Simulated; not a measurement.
# RuW under changes of volume

One of the cells (14.791 Å³/atom); the others are scaled copies at fixed shape and fractional positions:

```xyz
2
Lattice="2.7668 0.0000 0.0000 -1.3834 2.3961 0.0000 0.0000 0.0000 4.4622" Properties=species:S:1:pos:R:3 pbc="T T T"
W     1.3834    0.7987    0.0000
Ru    0.0000    0.0000    2.2311
```

The cell comes from a database or a generator and needn't be the stable form of this composition.

* Program: an electronic-structure code
* Functional: PBEsol
* Potentials or basis: built-in PAW
* Cutoff: 420 eV (not typed: the program's choice for these potentials)
* k mesh: 11 × 11 × 6
* Occupations: fermi-dirac, width 0.05 eV
* Spin: no spin polarisation

| volume (Å³/atom) | energy over the lowest point (meV/atom) | pressure (GPa) |
| --- | --- | --- |
| 13.904 | ? | ? |
| 14.200 | 7.98 | 7.9 |
| 14.496 | 0.00 | 0.8 |
| 14.791 | 4.47 | -5.5 |
| 15.087 | 20.09 | -11.2 |
| 15.383 | 45.67 | -16.3 |
| 15.679 | 80.15 | -20.9 |

Task: What does the run at 13.904 Å³/atom give?

Result: Energy over the lowest point 29.89 meV/atom; pressure 15.9 GPa.

Worked out: A Birch-Murnaghan fit of order 3 (a polynomial in V^(-2/3)) to the other rows has its minimum at 14.53 Å³/atom with B0 = V·E''(V) = 327 GPa and B' = 4.6 at fixed shape and positions, which overstates the stiffness. It gives 29.95 meV/atom at 13.904 Å³/atom, against the run's 29.89, and -dE/dV = 16.0 GPa, against 15.9.

Energies are extrapolated to zero smearing.

Caveats: the PAW data sets come from PBE, with cores solved anew for the run's functional, which leaves a small shift of forces and pressure.

Timing: 7 timed runs behind this (PBEsol single point; inputs of 2 atoms) took 2.7 to 4.3 s of wall time each (median 3.1 s), on one thread of Intel Xeon at 2.3 GHz. Launch command: `dft run input.yaml --threads 1 --pin off --max-ram 3584MiB --backend cpu --events-out ev --progress --plain --runs-dir out`. The hosts were shared, so the times are rough. The program was a development build.
